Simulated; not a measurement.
# InSe: under pressure, part 3 of 4

A pressure series on InSe (-1 to 12 GPa): equation of state, axes and gap.

DFT PBEsol, scalar-relativistic, plane waves, PAW. Earlier steps stand in the parts before.

### 6 Seeking the band edges at 1 GPa

input.yaml

```yaml
crystal:
  lattice:
    - [5.9026266257, -2.0520738406, 0.0305124701]
    - [5.9026266257, 2.0520738406, 0.0305124701]
    - [-1.5868197624, 0.0, 4.0822520148]
  atoms:
    - { symbol: In, position: [0.8840418548, 0.8840418548, 0.0116730733] }
    - { symbol: In, position: [0.1159581452, 0.1159581452, 0.9883269267] }
    - { symbol: Se, position: [0.6510919174, 0.6510919174, 0.6284145559] }
    - { symbol: Se, position: [0.3489080826, 0.3489080826, 0.3715854441] }
basis:
  ecutwfc: 420
kpoints:
  mp_grid: { grid: [8, 8, 6] }
  band_path: { path: [VBM, CBM], npoints: 2 }
hamiltonian:
  xc: pbesol
scf:
  occupations: { method: gaussian, width: 0.02 }
output:
  forces: true
  stress: true
  eigenvalues: true
checkpoint:
  read: start.run
  write: ck
  compress: false
  write_wavefunctions: false
  write_every: 100000
```

The run is started by

```console
dft run input.yaml --threads 1 --pin off --max-ram 2560MiB --backend cpu --events-out ev --progress --plain --runs-dir out
```

What it wrote, shortened:

```text
Warning: RAYON_NUM_THREADS=1 ignored (pool sized by the plan → 1); use --threads N
[...]
Pseudopotentials: kind: paw
Pseudopotential: In, paw, valence charge 13, recommended cutoff 420 eV (normal), In.paw
Pseudopotential: Se, paw, valence charge 16, recommended cutoff 420 eV (normal), Se.paw
Functional definition: PBEsol
[...]
Crystal: 4 atoms, lattice volume = 99.092 Å³
[...]
--- Forces (eV/Å), atoms counted from 1 ---
  atom   1  In    -0.00006680     0.00000000    -0.00042769
  atom   2  In     0.00006680    -0.00000000     0.00042769
  atom   3  Se     0.00126331     0.00000000    -0.00041229
  atom   4  Se    -0.00126331    -0.00000000     0.00041229
[...]
--- Stress (GPa, compression-positive) ---
        1.002829      -0.000000       0.000552
       -0.000000       0.997342      -0.000000
        0.000552      -0.000000       0.994994
  P = ⅓ Tr σ = 0.9984 GPa (9.984 kbar)
--- Band table (eV; the first three rows and the last of 114) ---
[...]
```

Wall time 54 s (1 thread of Intel Xeon Platinum 8375C at 2.90GHz (Ice Lake), shared host); peak memory 0.61 GiB.

Valence top (0.247, 0.247, -0.365), conduction bottom (0.385, 0.385, -0.003) in fractional k; the gap is 0.353 eV.

### 7 Target pressure 4 GPa

input.yaml

```yaml
crystal:
  lattice:
    - [5.7473034292, -1.9980750552, 0.0297095574]
    - [5.7473034292, 1.9980750552, 0.0297095574]
    - [-1.5450637894, 0.0, 3.9748306121]
  atoms:
    - { symbol: In, position: [0.8840418548, 0.8840418548, 0.0116730733] }
    - { symbol: In, position: [0.1159581452, 0.1159581452, 0.9883269267] }
    - { symbol: Se, position: [0.6510919174, 0.6510919174, 0.6284145559] }
    - { symbol: Se, position: [0.3489080826, 0.3489080826, 0.3715854441] }
basis:
  ecutwfc: 420
kpoints:
  mp_grid: { grid: [8, 8, 6] }
hamiltonian:
  xc: pbesol
scf:
  occupations: { method: gaussian, width: 0.02 }
output:
  forces: true
  stress: true
  eigenvalues: true
relax:
  adjacent_minimum: "off"
  f_tol: 0.008
  max_steps: 50
  cell: { stress_tol: 0.08, p_target: 4.0 }
```

The run is started by

```console
dft run input.yaml --threads 1 --pin off --max-ram 2560MiB --backend cpu --events-out ev --progress --plain --runs-dir out
```

What it wrote:

```text
Warning: RAYON_NUM_THREADS=1 ignored (pool sized by the plan → 1); use --threads N
Engine: dft, x86_64-unknown-linux-gnu
Pseudopotentials: kind: paw
Pseudopotential: In, paw, valence charge 13, recommended cutoff 420 eV (normal), In.paw
Pseudopotential: Se, paw, valence charge 16, recommended cutoff 420 eV (normal), Se.paw
Functional definition: PBEsol
  exchange = pbesol_x
  correlation = pbesol_c
Crystal: 4 atoms, lattice volume = 91.474 Å³
Basis set: ecut = 420 eV, 1785 PW (Γ), exchange–correlation on 90×90×60 points (8 copies of the dense FFT grid, shifted against one another)
Bands: 35, of which v1, the nominal top of the filled ones, is band 29 counted from 1 (28 counted from 0)
Symmetry: 4 space group operations
Space group: C2/m (ITA 12), of the structure as read, at distance tolerance 4.5e-5 Å
k-points: 114 of 384
Non-local potential: In, projectors of the file, l = 0: 2, l = 1: 2, l = 2: 2, l = 3: 2
Non-local potential: Se, projectors of the file, l = 0: 2, l = 1: 2, l = 2: 3, l = 3: 1
PAW form: soft (Blöchl's): semilocal exchange-correlation on the pseudo side does not see the compensation charge
PAW frozen core: In, regenerated for the run's functional, and the local potential with it (the file was generated under x = pbe(κ = 0.804, μ = 0.2195149727645171), c = pbe(β = 0.06672455060314922))
PAW frozen core: Se, regenerated for the run's functional, and the local potential with it (the file was generated under x = pbe(κ = 0.804, μ = 0.2195149727645171), c = pbe(β = 0.06672455060314922))
PAW one-centre angular grid: In, 590 points (default); XC on 64 Gauss nodes
PAW one-centre angular grid: Se, 590 points (default); XC on 64 Gauss nodes
Initial density: superposition of atomic densities (neutral atoms: chi_scale 0, normalization atom), corrected by the library's trained network
Initial wavefunctions: pseudopotential atomic-orbital guess
Functional: x = pbesol(κ = 0.804, μ = 0.12345679012345678), c = pbesol(β = 0.046)
SCF iter   1: F=—  HF=-21900.922843 eV  |F-HF|=—  |Δ(HF+E_count)|=         —  Δρ=4.50e-3  dr2=2.61e-2  ethr=1.77e-3  ⟨swp⟩=7.1  Hψ=17520  notcnv=0
preconditioner: auto → Resta (q_TF=auto, 2.529 Å⁻¹)  ε∞=3.8  [insulator: Δε(μ)=0.471 eV  Ē_g=14.352 eV  σ=0.020 eV  W_gap=1.00  n_scr=32 (ndim 8)  ℏωp=23.9 eV  f_vac=0.005  D(μ)=0.00/eV (n_scr^D=0)  ε∞_Penn≈3.8]
SCF iter   2: F=—  HF=-21900.914348 eV  |F-HF|=—  |Δ(HF+E_count)|=   8.50e-3  Δρ=1.83e-3  dr2=3.86e-3  ethr=4.49e-5  ⟨swp⟩=3.0  Hψ=8364  notcnv=0  defer=188
SCF iter   3: F=—  HF=-21900.913374 eV  |F-HF|=—  |Δ(HF+E_count)|=   9.73e-4  Δρ=4.77e-4  dr2=2.45e-4  ethr=6.66e-6  ⟨swp⟩=2.9  Hψ=6465  notcnv=0  defer=188
SCF iter   4: F=—  HF=-21900.913375 eV  |F-HF|=—  |Δ(HF+E_count)|=   3.65e-7  Δρ=1.90e-4  dr2=2.98e-5  ethr=4.23e-7  ⟨swp⟩=2.0  Hψ=4661  notcnv=0  defer=188
SCF iter   5: F=—  HF=-21900.913390 eV  |F-HF|=—  |Δ(HF+E_count)|=   1.52e-5  Δρ=3.73e-5  dr2=1.51e-6  ethr=5.13e-8  ⟨swp⟩=2.8  Hψ=6960  notcnv=0  defer=188
SCF iter   6: F=—  HF=-21900.913390 eV  |F-HF|=—  |Δ(HF+E_count)|=   5.32e-7  Δρ=1.01e-5  dr2=1.10e-7  ethr=2.61e-9  ⟨swp⟩=2.0  Hψ=7108  notcnv=0  defer=188
SCF iter   7: F=-21900.913390 eV  HF=-21900.913390 eV  |F-HF|=1.62e-9  |Δ(HF+E_count)|=   4.25e-8  Δρ=2.53e-6  dr2=6.26e-9  ethr=1.72e-10  ⟨swp⟩=8.3  Hψ=15191  notcnv=0
SCF 1 converged in 7 iterations: F = -21900.913390 eV  dr2 = 6.26e-9
relax step   1: F+E_penalty+E_count = -21900.91339038 eV  Δ(F+E_penalty+E_count) = +0.000e0 eV  max|allowed force component| = 5.456e-1 eV/Å  Δτ_max = 0.0000 Å  P = +7.402 GPa  Ω = 91.474 Å³  (7 SCF iters, dr2 threshold 1.00e-7 eV, accepted)
Crystal: 4 atoms, lattice volume = 95.396 Å³
Basis set: ecut = 420 eV, 1877 PW (Γ), exchange–correlation on 90×90×60 points (8 copies of the dense FFT grid, shifted against one another)
Initial density: handed on by an earlier stage of this run
Initial wavefunctions: those handed on with the density
iter 1 solved again at ethr=5.69e-5 eV; its pass at ethr=3.10e-3 eV (dr2=3.30e-2 eV) is discarded
SCF iter   1: F=—  HF=-21901.048034 eV  |F-HF|=—  |Δ(HF+E_count)|=         —  Δρ=6.92e-3  dr2=3.31e-2  ethr=5.69e-5  ⟨swp⟩=2.3  Hψ=20340  notcnv=0
preconditioner: auto → Resta (q_TF=auto, 2.511 Å⁻¹)  ε∞=3.8  [insulator: Δε(μ)=0.227 eV  Ē_g=14.047 eV  σ=0.020 eV  W_gap=1.00  n_scr=32 (ndim 8)  ℏωp=23.4 eV  f_vac=0.004  D(μ)=0.00/eV (n_scr^D=0)  ε∞_Penn≈3.8]
SCF iter   2: F=—  HF=-21901.038292 eV  |F-HF|=—  |Δ(HF+E_count)|=   9.74e-3  Δρ=3.27e-3  dr2=7.77e-3  ethr=5.69e-5  ⟨swp⟩=2.5  Hψ=5696  notcnv=0
SCF iter   3: F=—  HF=-21901.036296 eV  |F-HF|=—  |Δ(HF+E_count)|=   2.00e-3  Δρ=4.72e-4  dr2=3.09e-4  ethr=1.34e-5  ⟨swp⟩=2.3  Hψ=7573  notcnv=0
SCF iter   4: F=—  HF=-21901.036322 eV  |F-HF|=—  |Δ(HF+E_count)|=   2.61e-5  Δρ=8.93e-5  dr2=7.33e-6  ethr=5.33e-7  ⟨swp⟩=2.0  Hψ=4978  notcnv=0
SCF iter   5: F=—  HF=-21901.036323 eV  |F-HF|=—  |Δ(HF+E_count)|=   1.09e-6  Δρ=3.11e-5  dr2=1.25e-6  ethr=1.26e-8  ⟨swp⟩=2.0  Hψ=7296  notcnv=0
SCF iter   6: F=-21901.036323 eV  HF=-21901.036323 eV  |F-HF|=1.01e-7  |Δ(HF+E_count)|=   5.99e-8  Δρ=1.20e-5  dr2=1.54e-7  ethr=6.90e-10  ⟨swp⟩=6.5  Hψ=17839  notcnv=0
SCF 2 converged in 6 iterations: F = -21901.036323 eV  dr2 = 1.54e-7
relax step   2: F+E_penalty+E_count = -21901.03632289 eV  Δ(F+E_penalty+E_count) = -1.229e-1 eV  max|allowed force component| = 3.845e-1 eV/Å  Δτ_max = 0.0955 Å  P = +1.812 GPa  Ω = 95.396 Å³  energy of the carried Pulay correction = -9.437e-4 eV  (6 SCF iters, dr2 threshold 4.00e-7 eV, accepted)
Crystal: 4 atoms, lattice volume = 94.034 Å³
Basis set: ecut = 420 eV, 1847 PW (Γ), exchange–correlation on 90×90×60 points (8 copies of the dense FFT grid, shifted against one another)
iter 1 solved again at ethr=2.15e-5 eV; its pass at ethr=3.10e-3 eV (dr2=1.25e-2 eV) is discarded
SCF iter   1: F=—  HF=-21901.038347 eV  |F-HF|=—  |Δ(HF+E_count)|=         —  Δρ=4.07e-3  dr2=1.23e-2  ethr=2.15e-5  ⟨swp⟩=2.1  Hψ=21919  notcnv=0
preconditioner: auto → Resta (q_TF=auto, 2.517 Å⁻¹)  ε∞=3.8  [insulator: Δε(μ)=0.294 eV  Ē_g=14.180 eV  σ=0.020 eV  W_gap=1.00  n_scr=32 (ndim 8)  ℏωp=23.6 eV  f_vac=0.003  D(μ)=0.00/eV (n_scr^D=0)  ε∞_Penn≈3.8]
SCF iter   2: F=—  HF=-21901.034309 eV  |F-HF|=—  |Δ(HF+E_count)|=   4.04e-3  Δρ=1.79e-3  dr2=2.19e-3  ethr=2.12e-5  ⟨swp⟩=3.1  Hψ=7535  notcnv=0
SCF iter   3: F=—  HF=-21901.033669 eV  |F-HF|=—  |Δ(HF+E_count)|=   6.41e-4  Δρ=2.92e-4  dr2=8.72e-5  ethr=3.78e-6  ⟨swp⟩=2.0  Hψ=7526  notcnv=0
SCF iter   4: F=—  HF=-21901.033694 eV  |F-HF|=—  |Δ(HF+E_count)|=   2.56e-5  Δρ=6.85e-5  dr2=4.18e-6  ethr=1.50e-7  ⟨swp⟩=3.0  Hψ=6612  notcnv=0
SCF iter   5: F=—  HF=-21901.033693 eV  |F-HF|=—  |Δ(HF+E_count)|=   1.22e-6  Δρ=2.05e-5  dr2=4.93e-7  ethr=6.90e-10  ⟨swp⟩=7.0  Hψ=21218  notcnv=0
SCF iter   6: F=-21901.033693 eV  HF=-21901.033693 eV  |F-HF|=3.35e-8  |Δ(HF+E_count)|=   1.59e-7  Δρ=8.46e-6  dr2=6.99e-8  ethr=6.90e-10  ⟨swp⟩=5.4  Hψ=16552  notcnv=0
SCF 3 converged in 6 iterations: F = -21901.033693 eV  dr2 = 6.99e-8
relax step   3: F+E_penalty+E_count = -21901.03369291 eV  Δ(F+E_penalty+E_count) = +2.630e-3 eV  max|allowed force component| = 6.785e-2 eV/Å  Δτ_max = 0.0535 Å  P = +3.500 GPa  Ω = 94.034 Å³  energy of the carried Pulay correction = -6.234e-4 eV  (6 SCF iters, dr2 threshold 4.00e-7 eV, accepted)
[... from here on, the SCF cycles and remarks between the steps are left out ...]
relax step   4: F+E_penalty+E_count = -21900.99331463 eV  Δ(F+E_penalty+E_count) = +4.038e-2 eV  max|allowed force component| = 5.218e-2 eV/Å  Δτ_max = 0.0207 Å  P = +4.631 GPa  Ω = 92.322 Å³  energy of the carried Pulay correction = -2.099e-4 eV  (5 SCF iters, dr2 threshold 4.00e-7 eV, accepted)
relax step   5: F+E_penalty+E_count = -21901.00462899 eV  Δ(F+E_penalty+E_count) = -1.131e-2 eV  max|allowed force component| = 3.577e-2 eV/Å  Δτ_max = 0.0649 Å  P = +4.345 GPa  Ω = 92.539 Å³  energy of the carried Pulay correction = -2.629e-4 eV  (6 SCF iters, dr2 threshold 4.00e-7 eV, accepted)
relax step   6: F+E_penalty+E_count = -21901.00673304 eV  Δ(F+E_penalty+E_count) = -2.104e-3 eV  max|allowed force component| = 6.947e-2 eV/Å  Δτ_max = 0.0965 Å  P = +3.998 GPa  Ω = 92.416 Å³  energy of the carried Pulay correction = -2.329e-4 eV  (6 SCF iters, dr2 threshold 4.00e-7 eV, accepted)
relax step   7: F+E_penalty+E_count = -21900.99637666 eV  Δ(F+E_penalty+E_count) = +1.036e-2 eV  max|allowed force component| = 1.310e-1 eV/Å  Δτ_max = 0.1150 Å  P = +3.926 GPa  Ω = 91.915 Å³  energy of the carried Pulay correction = -1.094e-4 eV  (7 SCF iters, dr2 threshold 4.00e-7 eV, accepted)
relax step   8: F+E_penalty+E_count = -21901.00095505 eV  Δ(F+E_penalty+E_count) = -4.578e-3 eV  max|allowed force component| = 2.398e-2 eV/Å  Δτ_max = 0.0108 Å  P = +3.917 GPa  Ω = 91.979 Å³  energy of the carried Pulay correction = -1.252e-4 eV  (4 SCF iters, dr2 threshold 4.00e-7 eV, accepted)
relax step   9: F+E_penalty+E_count = -21900.99647240 eV  Δ(F+E_penalty+E_count) = +4.483e-3 eV  max|allowed force component| = 2.371e-2 eV/Å  Δτ_max = 0.1303 Å  P = +4.029 GPa  Ω = 91.675 Å³  energy of the carried Pulay correction = -5.012e-5 eV  (7 SCF iters, dr2 threshold 1.70e-7 eV, accepted)
relax step  10: F+E_penalty+E_count = -21900.97639859 eV  Δ(F+E_penalty+E_count) = +2.007e-2 eV  max|allowed force component| = 1.176e-1 eV/Å  Δτ_max = 0.1953 Å  P = +4.172 GPa  Ω = 91.214 Å³  energy of the carried Pulay correction = +6.488e-5 eV  (7 SCF iters, dr2 threshold 2.39e-7 eV, rejected (line search))
relax step  11: F+E_penalty+E_count = -21900.99779760 eV  Δ(F+E_penalty+E_count) = -1.325e-3 eV  max|allowed force component| = 5.763e-2 eV/Å  Δτ_max = 0.0323 Å  P = +3.931 GPa  Ω = 91.714 Å³  energy of the carried Pulay correction = -5.968e-5 eV  (11 SCF iters, accepted)
relax step  12: F+E_penalty+E_count = -21900.99598049 eV  Δ(F+E_penalty+E_count) = +1.817e-3 eV  max|allowed force component| = 6.131e-3 eV/Å  Δτ_max = 0.0474 Å  P = +4.001 GPa  Ω = 91.564 Å³  energy of the carried Pulay correction = -2.239e-5 eV  (7 SCF iters, dr2 threshold 2.08e-7 eV, accepted)
relax step  13: F+E_penalty+E_count = -21900.99501569 eV  Δ(F+E_penalty+E_count) = +9.648e-4 eV  max|allowed force component| = 3.349e-2 eV/Å  Δτ_max = 0.0339 Å  P = +4.038 GPa  Ω = 91.523 Å³  energy of the carried Pulay correction = -1.222e-5 eV  (10 SCF iters, accepted)
relax step  14: F+E_penalty+E_count = -21900.99670544 eV  Δ(F+E_penalty+E_count) = -1.690e-3 eV  max|allowed force component| = 1.654e-3 eV/Å  Δτ_max = 0.0039 Å  P = +3.980 GPa  Ω = 91.586 Å³  energy of the carried Pulay correction = -2.784e-5 eV  (5 SCF iters, dr2 threshold 7.01e-8 eV, accepted)
Initial wavefunctions: pseudopotential atomic-orbital guess (no wavefunctions were taken with the density)
iter 1 solved again at ethr=1.12e-7 eV; its pass at ethr=3.10e-3 eV (dr2=6.50e-5 eV) is discarded
SCF iter   1: F=—  HF=-21900.995981 eV  |F-HF|=—  |Δ(HF+E_count)|=         —  Δρ=5.32e-4  dr2=6.33e-6  ethr=1.12e-7  ⟨swp⟩=3.0  Hψ=25797  notcnv=0
preconditioner: auto → Kerker (q_TF=auto, 2.528 Å⁻¹)  [metal: Δε(μ)=0.013 eV  Ē_g=14.258 eV  σ=0.020 eV  W_gap=0.36  n_scr=32 (ndim 8)  ℏωp=23.9 eV  f_vac=0.006  D(μ)=1.51/eV (n_scr^D=10)]
SCF iter   2: F=—  HF=-21900.996660 eV  |F-HF|=—  |Δ(HF+E_count)|=   6.79e-4  Δρ=2.70e-4  dr2=1.68e-6  ethr=1.09e-8  ⟨swp⟩=2.0  Hψ=4668  notcnv=0
SCF iter   3: F=—  HF=-21900.996876 eV  |F-HF|=—  |Δ(HF+E_count)|=   2.16e-4  Δρ=3.79e-6  dr2=1.60e-8  ethr=2.90e-9  ⟨swp⟩=2.0  Hψ=4660  notcnv=0
SCF iter   4: F=—  HF=-21900.996877 eV  |F-HF|=—  |Δ(HF+E_count)|=   1.01e-8  Δρ=1.50e-6  dr2=6.61e-9  ethr=2.75e-11  ⟨swp⟩=2.0  Hψ=7295  notcnv=0
SCF iter   5: F=—  HF=-21900.996877 eV  |F-HF|=—  |Δ(HF+E_count)|=  7.42e-10  Δρ=8.34e-7  dr2=2.39e-9  ethr=1.14e-11  ⟨swp⟩=2.0  Hψ=7151  notcnv=0
SCF iter   6: F=—  HF=-21900.996877 eV  |F-HF|=—  |Δ(HF+E_count)|=  2.04e-10  Δρ=3.32e-7  dr2=1.09e-10  ethr=4.12e-12  ⟨swp⟩=2.0  Hψ=4758  notcnv=0
SCF iter   7: F=-21900.996877 eV  HF=-21900.996877 eV  |F-HF|=3.64e-12  |Δ(HF+E_count)|=  8.73e-11  Δρ=6.90e-8  dr2=5.66e-12  ethr=1.00e-12  ⟨swp⟩=4.0  Hψ=12042  notcnv=0
SCF 15 converged in 7 iterations: F = -21900.996877 eV  dr2 = 5.66e-12
relax step  15: F+E_penalty+E_count = -21900.99687650 eV  Δ(F+E_penalty+E_count) = -1.711e-4 eV  max|allowed force component| = 1.682e-3 eV/Å  Δτ_max = 0.0000 Å  P = +3.971 GPa  Ω = 91.586 Å³  stress off target by 4.42e-2 GPa  SCF on the basis re-selected at this cell (its energy is not comparable with the rows above)  (7 SCF iters)
basis re-selected at this cell: Δ(F+E_penalty+E_count) = -1.711e-4 eV, ΔP = -0.009 GPa vs the last step (what re-selecting the basis moved, of the pressure what is left beyond the Pulay correction that the steps carried, after the strain that the cell walked since its last selection, with what the two solves' SCF thresholds leave and, on support functions, any second-order correction that the steps lacked; it is no measure of the basis error at this ecutwfc). This SCF's stress stands 4.42e-2 GPa from its target on what of the cell is left free (relax.cell.stress_tol is 8.00e-2 GPa) and its largest allowed force component is 1.68e-3 eV/Å (relax.f_tol is 8.00e-3 eV/Å): within both
SCF converged after 7 iterations
Free energy (F): -21900.996877 eV
Harris-Foulkes:  -21900.996877 eV  (|F-HF|=3.64e-12)
Internal energy: -21900.996575 eV  (E = F + TS)
E sigma→0 (E₀):  -21900.996726 eV
Entropy (-TS):   -0.000302 eV (-0.075 meV/atom)
Fermi energy:    10.465974 eV
--- Per-component energies (eV) ---
  E_band       = -734.537020
  E_kinetic    = 726.646477
  E_local      = -6714.852506  (includes V_loc(G=0)·N_el)
  E_nonlocal   = -448.134324
  E_hartree    = 3134.695702
  E_xc         = -635.887888
  E_vxc        = -398.908895  (∫ρ·V_xc dr)
  E_paw        = -11903.095893  (= ΣΔE_a)
  E_vpaw       = -168.677962  (= ΣTr[D̂ρ^β])
  E_aug_tail   = -0.001133  (compensation charges beyond the density's cutoff)
  E_ewald      = -6062.855715
  E_core_change = 2.488706  (= ΣΔE_core)
  E_smearing   = -0.000302  (= −TS)
  E_closure    = -0.000000  (closes the sum)
  Σ components = -21900.996877   (vs F -21900.996877, Δ=0.00e0)
--- Forces (eV/Å), atoms counted from 1 ---
  atom   1  In    -0.00168197    -0.00000000    -0.00084555
  atom   2  In     0.00168197     0.00000000     0.00084555
  atom   3  Se     0.00076099     0.00000000     0.00017319
  atom   4  Se    -0.00076099    -0.00000000    -0.00017319
  max |Σ_I F_I| component: 0.00e0 eV/Å
--- Stress (GPa, compression-positive) ---
        3.972720      -0.000000      -0.008674
       -0.000000       3.981358      -0.000000
       -0.008674      -0.000000       3.960189
  P = ⅓ Tr σ = 3.9714 GPa (39.714 kbar)
--- Band table (eV; the first three rows and the last of 114) ---
  k-point 0: bands = ["-37.1583", "-37.1552", "-37.1467", "-37.1463", "-37.1463", "-37.1460", "-37.1290", "-37.1287", "-37.1256", "-37.1255", "-4.3327", "-4.2523", "-4.0167", "-4.0164", "-4.0066", "-3.9992", "-3.9884", "-3.9446", "-3.8585", "-3.8195", "-3.8192", "-1.3591", "4.9111", "6.4863", "6.6120", "7.4994", "7.5049", "8.1380", "8.1430", "12.4915", "14.6694", "15.3476", "15.8786", "15.9259", "15.9269"]
  k-point 1: bands = ["-37.1583", "-37.1552", "-37.1467", "-37.1464", "-37.1463", "-37.1459", "-37.1290", "-37.1287", "-37.1256", "-37.1255", "-4.3868", "-4.1472", "-4.0362", "-4.0308", "-4.0051", "-3.9976", "-3.9734", "-3.9619", "-3.8197", "-3.8090", "-3.6677", "-1.4795", "4.9253", "5.2165", "5.9828", "7.6840", "8.4214", "8.4317", "9.3106", "12.2103", "13.9250", "14.8953", "15.2337", "16.1407", "17.0276"]
  k-point 2: bands = ["-37.1583", "-37.1551", "-37.1468", "-37.1465", "-37.1461", "-37.1458", "-37.1289", "-37.1287", "-37.1255", "-37.1254", "-4.4228", "-4.0780", "-4.0523", "-4.0307", "-3.9982", "-3.9857", "-3.9816", "-3.9371", "-3.8199", "-3.7923", "-3.1663", "-1.8265", "3.6621", "4.4803", "6.5972", "8.2128", "8.9882", "9.0482", "10.2744", "12.0375", "12.5049", "13.5393", "15.3653", "15.6597", "15.8147"]
  k-point 113: bands = ["-37.1583", "-37.1550", "-37.1469", "-37.1466", "-37.1461", "-37.1458", "-37.1289", "-37.1288", "-37.1254", "-37.1254", "-4.4342", "-4.0874", "-4.0558", "-4.0542", "-3.9932", "-3.9735", "-3.9567", "-3.8954", "-3.8246", "-3.7845", "-2.6855", "-2.2201", "3.1164", "4.1311", "7.7118", "8.3393", "8.7034", "9.1148", "10.5807", "11.6816", "13.1781", "13.5077", "13.7104", "14.5358", "15.4279"]
--- Relaxed structure (14 steps of the walk, 13 accepted, 1 SCFs on fresh bases) ---
  F+E_penalty+E_count = -21900.99687650 eV   max|allowed force component| = 1.682e-3 eV/Å   (the final SCF, on the basis selected at the relaxed cell)
  cell:  # Å, volume = 91.5855 Å³
    - [5.951618769242605, -2.021107415470683, 0.18706436317859812]
    - [5.951618769242605, 2.021107415470683, 0.18706436317859812]
    - [-1.4900538571326551, 0.0, 3.760074571704534]
  atoms:
    - { symbol: In, position: [0.8763888507633465, 0.8763888507633465, -0.1229967341097523] }
    - { symbol: In, position: [0.12361114923665366, 0.12361114923665366, 1.1229967341097522] }
    - { symbol: Se, position: [0.6409374290182824, 0.6409374290182824, 0.6408244700195007] }
    - { symbol: Se, position: [0.359062570981718, 0.359062570981718, 0.3591755299804996] }
```

Wall time 5.9 min (1 thread of Intel Xeon Platinum 8375C at 2.90GHz (Ice Lake), shared host); peak memory 0.64 GiB.

Relaxation path:

| step | E - E(step 1) (eV/cell) | largest force component (eV/Å) | pressure (GPa) | volume (Å³) |
| --- | --- | --- | --- | --- |
| 1 | 0.0000 | 0.5456 | 7.40 | 91.47 |
| 2 | -0.1229 | 0.3845 | 1.81 | 95.40 |
| 3 | -0.1203 | 0.0678 | 3.50 | 94.03 |
| 4 | -0.0799 | 0.0522 | 4.63 | 92.32 |
| 5 | -0.0912 | 0.0358 | 4.34 | 92.54 |
| 6 | -0.0933 | 0.0695 | 4.00 | 92.42 |
| 7 | -0.0830 | 0.1310 | 3.93 | 91.91 |
| 8 | -0.0876 | 0.0240 | 3.92 | 91.98 |
| 9 | -0.0831 | 0.0237 | 4.03 | 91.68 |
| 10 | -0.0630 | 0.1176 | 4.17 | 91.21 |
| 11 | -0.0844 | 0.0576 | 3.93 | 91.71 |
| 12 | -0.0826 | 0.0061 | 4.00 | 91.56 |
| 13 | -0.0816 | 0.0335 | 4.04 | 91.52 |
| 14 | -0.0833 | 0.0017 | 3.98 | 91.59 |
| 15 | -0.0835 | 0.0017 | 3.97 | 91.59 |

Step 1 is the start. Step 15 repeats the geometry before it on a plane-wave basis chosen anew for that cell, so its energy need not be comparable with the rows above. Step 10 was tried and not accepted.

Lengths and angles in the start's conventional setting:

«Before» is this run's own start.

|  | before | after | change |
| --- | --- | --- | --- |
| a (Å) | 11.495 | 11.909 | +3.6 % |
| b (Å) | 3.996 | 4.042 | +1.2 % |
| c (Å) | 4.265 | 4.045 | -5.2 % |
| β (°) | 110.95 | 109.82 | -1.0 % |
| volume (Å³/atom) | 22.87 | 22.90 | +0.1 % |
| shortest distance (Å) | 2.591 | 2.638 | +1.8 % |
| space group (0.01 Å) | C2/m | I4/mmm | changed |

The run keeps the 4 symmetry operations of the start, so it could not have lowered the symmetry.

(Part 3 of 4 ends here.)
